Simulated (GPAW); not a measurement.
Here is a GPAW 26.7.0 calculation.

The input run.py:

```python
import numpy as np
from ase.dft.bandgap import bandgap
from ase.io import read, write
from ase.units import GPa
from gpaw import GPAW, PW
from gpaw.spinorbit import soc_eigenstates

atoms = read('POSCAR')

calc = GPAW(mode=PW(600),
            xc='PBE',
            kpts={'size': (7, 7, 7), 'gamma': True},
            occupations={'name': 'fermi-dirac', 'width': 0.05},
            nbands=26,
            convergence={'density': 1e-05, 'energy': 1e-05},
            maxiter=150,
            txt='gpaw.txt')
atoms.calc = calc
energy = atoms.get_potential_energy()
forces = atoms.get_forces()
stress = atoms.get_stress()
calc.write('gs.gpw')
write('result.traj', atoms)
print(f'Energy: {energy:.6f} eV')
print('Forces (eV/A):')
print(forces.round(4))
print('Stress (GPa):', (stress / GPa).round(3))
print('Fermi level:', round(calc.get_fermi_level(), 4), 'eV')
print(f'Gap: {bandgap(calc)[0]:.4f} eV, direct: {bandgap(calc, direct=True)[0]:.4f} eV')

path = atoms.cell.bandpath('GLB1,BZGX,QFP1Z,LP', npoints=100, eps=1e-4)
bs_calc = calc.fixed_density(kpts=path, symmetry='off', nbands=38,
                             convergence={'bands': 'CBM+6.0', 'eigenstates': 1e-6}, txt='bands.txt')
bs = bs_calc.band_structure()
bs.write('bs.json')
print(f'Gap on the path: {bandgap(bs_calc)[0]:.4f} eV')

soc = soc_eigenstates(bs_calc, theta=90, phi=45)
np.savetxt('soc_bands.dat', soc.eigenvalues(), fmt='%.4f')
mesh = soc_eigenstates('gs.gpw', theta=90, phi=45)
np.savetxt('soc_mesh.dat', mesh.eigenvalues(), fmt='%.4f')
print('Fermi level with spin-orbit coupling:', round(mesh.fermi_level, 4), 'eV')
```

Contents of POSCAR:

```
InPt
1.0
    1.5824430615      0.9136239275      4.3286344515
   -1.5824430615      0.9136239275      4.3286344515
    0.0000000000     -1.8272478551      4.3286344515
Pt In
1 1
Direct
    0.0000000000      0.0000000000      0.0000000000
    0.5000000000      0.5000000000      0.5000000000
```

Potentials or basis: GPAW PAW data sets (gpaw-data 1.2.1), pw.

Launch:

```sh
$ OMP_NUM_THREADS=1 python run.py
```

(1) Predict the pressure.

(2) What does it give for the band gap along the path?

Answers

(1) -0.7 GPa.

(2) none (metal or under the smearing width).

Caveat: spin-orbit coupling was added after a scalar SCF, so levels and gaps hold it while energy, forces, pressure and moments don't; this program's spin-orbit splittings come out too wide for heavy elements; the program warned that so skewed a cell can give wrong results.

Run time: the PBE band structure behind this (2 atoms in its input) took 3.3 min (wall time) on one thread of Arm Neoverse N1. The host was shared with other jobs, which can slow a run.
